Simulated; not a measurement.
# Monolayer TiTeSe: relaxation and tunnelling images

Aim: relax monolayer TiTeSe, then simulate its STM images at several biases.

Computed with an electronic-structure code (DFT PBE+D3(BJ), scalar-relativistic, plane waves, PAW, unless a step's input says otherwise).

## (1) The starting structure

The structure is trigonal, space group P3m1 (No. 156). Conventional cell: a = 3.685 Å, b = 3.685 Å, c = 20.198 Å, α = 90.00°, β = 90.00°, γ = 120.00°. Around Se (site symmetry 3m) lie 3 Ti at 2.54 Å. Ti (site symmetry 3m) has 3 Se at 2.54 Å and 3 Te at 2.79 Å as nearest neighbours. Te (site symmetry 3m) has 3 Ti at 2.79 Å as nearest neighbours.

Coordinates:

```
Se Ti Te
1.0
     3.68513    0.00000    0.00000
    -1.84256    3.19141    0.00000
     0.00000    0.00000   20.19828
Se Ti Te
1 1 1
Direct
  0.33333 0.66667 0.42083
  0.00000 0.00000 0.48951
  0.66667 0.33333 0.57917
```

Free-standing sheet.

## (2) Relaxing the sheet and its cell in the plane

Contents of input.yaml:

```yaml
crystal:
  lattice:
    - [3.68512791, 0.0, 0.0]
    - [-1.84256396, 3.19141439, 0.0]
    - [0.0, 0.0, 20.198283354]
  atoms:
    - { symbol: Se, position: [0.33333333, 0.66666666, 0.4208278422] }
    - { symbol: Ti, position: [0.0, 0.0, 0.4895124544], spin: 1.0 }
    - { symbol: Te, position: [0.66666667, 0.33333334, 0.5791721578] }
basis:
  ecutwfc: 420.0
  fft_grid_basis: typed
kpoints:
  mp_grid: { grid: [12, 12, 1] }
hamiltonian:
  xc: pbe
  dispersion: d3bj
  pseudopotentials: { kind: paw }
scf:
  occupations: { method: gaussian, width: 0.05 }
output:
  forces: true
  eigenvalues: true
  populations: true
  stress: true
efield:
  axis: 3
  dipole_correction: true
  ramp_width: 0.04
magnetization:
  spin_polarized: true
relax:
  adjacent_minimum: "off"
  f_tol: 0.02
  max_steps: 60
  cell: { fix: [c, alpha, beta], stress_tol: 0.05 }
```

On the command line:

```bash
dft run input.yaml --threads 1 --pin off --max-ram 2211MiB --backend cpu --events-out ev --progress --plain --runs-dir out
```

Standard output (excerpt; [...] marks lines left out):

```text
Warning: RAYON_NUM_THREADS=1 ignored (pool sized by the plan → 1); use --threads N
[...]
Pseudopotentials: kind: paw
Pseudopotential: Se, paw, valence charge 16, recommended cutoff 420 eV (normal), Se.paw
Pseudopotential: Ti, paw, valence charge 12, recommended cutoff 420 eV (normal), Ti.paw
Pseudopotential: Te, paw, valence charge 16, recommended cutoff 420 eV (normal), Te.paw
Functional definition: PBE
[...]
Crystal: 3 atoms, lattice volume = 237.547 Å³
Basis set: ecut = 420 eV, 4651 PW (Γ), exchange–correlation on 50×50×288 points (8 copies of the dense FFT grid, shifted against one another)
Bands: 27, of which v1, the nominal top of the filled ones, is band 22 counted from 1 (21 counted from 0)
Symmetry: 6 space group operations
k-points: 19 of 144 (time reversal used)
[...]
Starting moments: Σ|m| = 1 μB on 1 of 3 sites
[...]
SCF iter   1: F=—  HF=-14952.727056 eV  |F-HF|=—  |Δ(HF+E_count)|=         —  Δρ=1.65e-2 (↑1.65e-2 ↓9.25e-3)  dr2=1.64e0  dr2_m=1.43e-1  M=0.245 μB ∫|m|=0.722 μB  β_m=0.40  ethr=3.10e-3  p=0.000 e·Å  D=1.28e-6 V/Å  ΔV_dip=-0.00 eV  dr2_dipole=6.33e-2  V_vac-E_F(+/−)=6.16/6.16 eV  [...]
spin=Collinear: LDOS preconditioning applied to the charge; magnetization (m = ρ↑ − ρ↓) channel mixes plain (no charge-response kernel on spin).
[...]
spin=Collinear: Resta preconditioning applied to the charge; magnetization (m = ρ↑ − ρ↓) channel mixes plain (no charge-response kernel on spin).
[...]
WARN: the starting moments were not kept: the SCF closed with an absolute magnetisation of 1.6e-5 μB, where they sum to 1 μB in size (1 site). That is at most 0.1 of that sum. Measured as dr2_m measures the in/out step, that magnetisation stands 9.2e-11 eV from none, at or under the [...]
E sigma→0 (E₀):  -14952.451437 eV
Entropy (-TS):   -0.001513 eV (-0.504 meV/atom)
Fermi energy:    -0.067570 eV
Dipole field:    D = 0.011676 V/Å  (p = 0.014531 e·Å, saw-weighted, corrected)
Work function:   Φ+ = 4.7749 eV   Φ− = 5.0107 eV
Levels:          The Fermi level and band energies are counted from a zero that moves with the ramp; work functions are not
[...]
--- Forces (eV/Å), atoms counted from 1 ---
  atom   1  Se     0.00000000     0.00000000     0.00075277
  atom   2  Ti     0.00000000     0.00000000    -0.00045098
  atom   3  Te     0.00000000    -0.00000000    -0.00030505
[...]
--- Stress (GPa, compression-positive) ---
        0.003044      -0.000000       0.000000
        0.000000       0.003044       0.000000
        0.000000       0.000000      -0.006341
  P = ⅓ Tr σ = -0.0001 GPa (-0.001 kbar)
--- Band table (eV; the first three rows and the last of 38) ---
[... band rows left out ...]
[...]
--- Relaxed structure (5 steps of the walk, 5 accepted, 1 SCFs on fresh bases) ---
  F+E_penalty+E_count = -14952.45219335 eV   max|allowed force component| = 7.539e-4 eV/Å   (the final SCF, on the basis selected at the relaxed cell)
  cell:  # Å, volume = 225.1993 Å³
    - [3.58807033228318, 2.8107211425101326e-9, -7.492815331297536e-82]
    - [-1.7940351685757459, 3.1073600569171456, 2.7129597560369675e-82]
    - [-4.106831859550464e-81, -6.540634112029578e-82, 20.198283354]
  atoms:
    - { symbol: Se, position: [0.33333333333333337, 0.6666666666666664, 0.4181561743598237] }
    - { symbol: Ti, position: [1.4291553304609623e-21, -1.292827974444657e-30, 0.48951950017167106] }
    - { symbol: Te, position: [0.6666666666666666, 0.3333333333333332, 0.5818367798685049] }
--- Löwdin populations: 3 sites ---
  site symbol       q [e]    m [muB]
     0     Se     16.2985    -0.0000
     1     Ti     11.3922     0.0000
     2     Te     16.1311    -0.0000
  spilling = 0.004050 (of n_electrons = 44.000000)
```

It took 6.9 min on 1 thread of Arm Neoverse N1, shared host; peak memory 0.58 GiB.

Step by step:

| step | energy from step 1 (eV/cell) | largest force component (eV/Å) |
| --- | --- | --- |
| 1 | 0.0000 | 0.1515 |
| 2 | -0.0295 | 0.3223 |
| 3 | -0.0364 | 0.1173 |
| 4 | -0.0369 | 0.0275 |
| 5 | -0.0370 | 0.0009 |
| 6 | -0.0365 | 0.0008 |

Step 1 is the start. Step 6 repeats the geometry before it on a plane-wave basis chosen anew for that cell, so its energy need not be comparable with the rows above.

|  | before | after | change |
| --- | --- | --- | --- |
| a (Å) | 3.685 | 3.588 | -2.6 % |
| b (Å) | 3.685 | 3.588 | -2.6 % |
| γ (°) | 120.00 | 120.00 | -0.0 % |
| thickness between outer atoms (Å) | 3.198 | 3.306 | +3.4 % |

The cell repeats along c, and a dipole correction in the vacuum removes the field between the copies.

This gives work function 4.77 eV (top face), 5.01 eV (bottom face); dipole along +c 0.015 e·Å per cell.

## (3) The cell for the images

Clean surface before relaxation. Its planes from the bottom up:

```csv
plane,atoms per cell,height over the lowest (Å)
1,Se,0.00
2,Ti,1.44
3,Te,3.31
```

## (4) Relaxing the atoms

Contents of input.yaml:

```yaml
crystal:
  lattice:
    - [3.5880703323, 2.8e-09, 0.0]
    - [-1.7940351686, 3.1073600569, 0.0]
    - [0.0, 0.0, 20.3060672496]
  atoms:
    - { symbol: Se, position: [0.3333333333, 0.6666666667, 0.4185941027] }
    - { symbol: Ti, position: [0.0, 0.0, 0.4895786345] }
    - { symbol: Te, position: [0.6666666667, 0.3333333333, 0.5814058973] }
basis:
  ecutwfc: 420.0
  fft_grid_basis: typed
kpoints:
  mp_grid: { grid: [9, 9, 1] }
hamiltonian:
  xc: pbe
  dispersion: d3bj
  pseudopotentials: { kind: paw }
scf:
  occupations: { method: gaussian, width: 0.05 }
output:
  forces: true
  eigenvalues: true
efield:
  axis: 3
  dipole_correction: true
  ramp_width: 0.04
relax:
  adjacent_minimum: "off"
  f_tol: 0.04
  max_steps: 40
```

On the command line:

```bash
dft run input.yaml --threads 1 --pin off --max-ram 2211MiB --backend cpu --events-out ev --progress --plain --runs-dir out
```

Standard output (excerpt; [...] marks lines left out):

```text
Warning: RAYON_NUM_THREADS=1 ignored (pool sized by the plan → 1); use --threads N
[...]
[... 5 set-up lines as earlier in the session ...]
[...]
Crystal: 3 atoms, lattice volume = 226.401 Å³
Basis set: ecut = 420 eV, 4345 PW (Γ), exchange–correlation on 48×48×288 points (8 copies of the dense FFT grid, shifted against one another)
Bands: 27, of which v1, the nominal top of the filled ones, is band 22 counted from 1 (21 counted from 0)
[... 1 set-up line as earlier in the session ...]
Space group: P3m1 (ITA 156), of the structure as read, at distance tolerance 6.1e-5 Å
k-points: 12 of 81 (time reversal used)
[...]
Entropy (-TS):   -0.002539 eV (-0.846 meV/atom)
Fermi energy:    -0.070816 eV
Dipole field:    D = 0.013285 V/Å  (p = 0.016622 e·Å, saw-weighted, corrected)
Work function:   Φ+ = 4.7385 eV   Φ− = 5.0083 eV
Levels:          The Fermi level and band energies are counted from a zero that moves with the ramp; work functions are not
[...]
--- Forces (eV/Å), atoms counted from 1 ---
  atom   1  Se     0.00000000    -0.00000000    -0.00338019
  atom   2  Ti     0.00000000     0.00000000     0.00522668
  atom   3  Te    -0.00000000     0.00000000    -0.00183223
[...]
--- Band table (eV; the first three rows and the last of 12) ---
[... band rows left out ...]
[...]
--- Relaxed structure (5 steps of the walk, 3 accepted, 0 SCFs on fresh bases) ---
  F+E_penalty+E_count = -14952.45066921 eV   max|allowed force component| = 5.222e-3 eV/Å
  atoms:
    - { symbol: Se, position: [0.3333333333333334, 0.6666666666666666, 0.4183502793338823] }
    - { symbol: Ti, position: [1.0006022248054984e-21, 1.0006022248055485e-21, 0.48957587616513326] }
    - { symbol: Te, position: [0.6666666666666667, 0.33333333333333337, 0.5816524790009843] }
```

It took 55 s on 1 thread of Arm Neoverse N1, shared host; peak memory 0.43 GiB.

Relaxation path:

```csv
step,energy from step 1 (eV/cell),largest force component (eV/Å)
1,0.0000,0.0483
2,0.0000,0.0625
3,0.0000,0.0482
4,0.0000,0.0623
5,-0.0002,0.0052
```

Step 1 is the start. Steps 2, 4 were tried and not accepted.

This gives work function 4.74 eV (top face), 5.01 eV (bottom face); dipole along +c 0.017 e·Å per cell.

(Continued in part 2 of 2.)
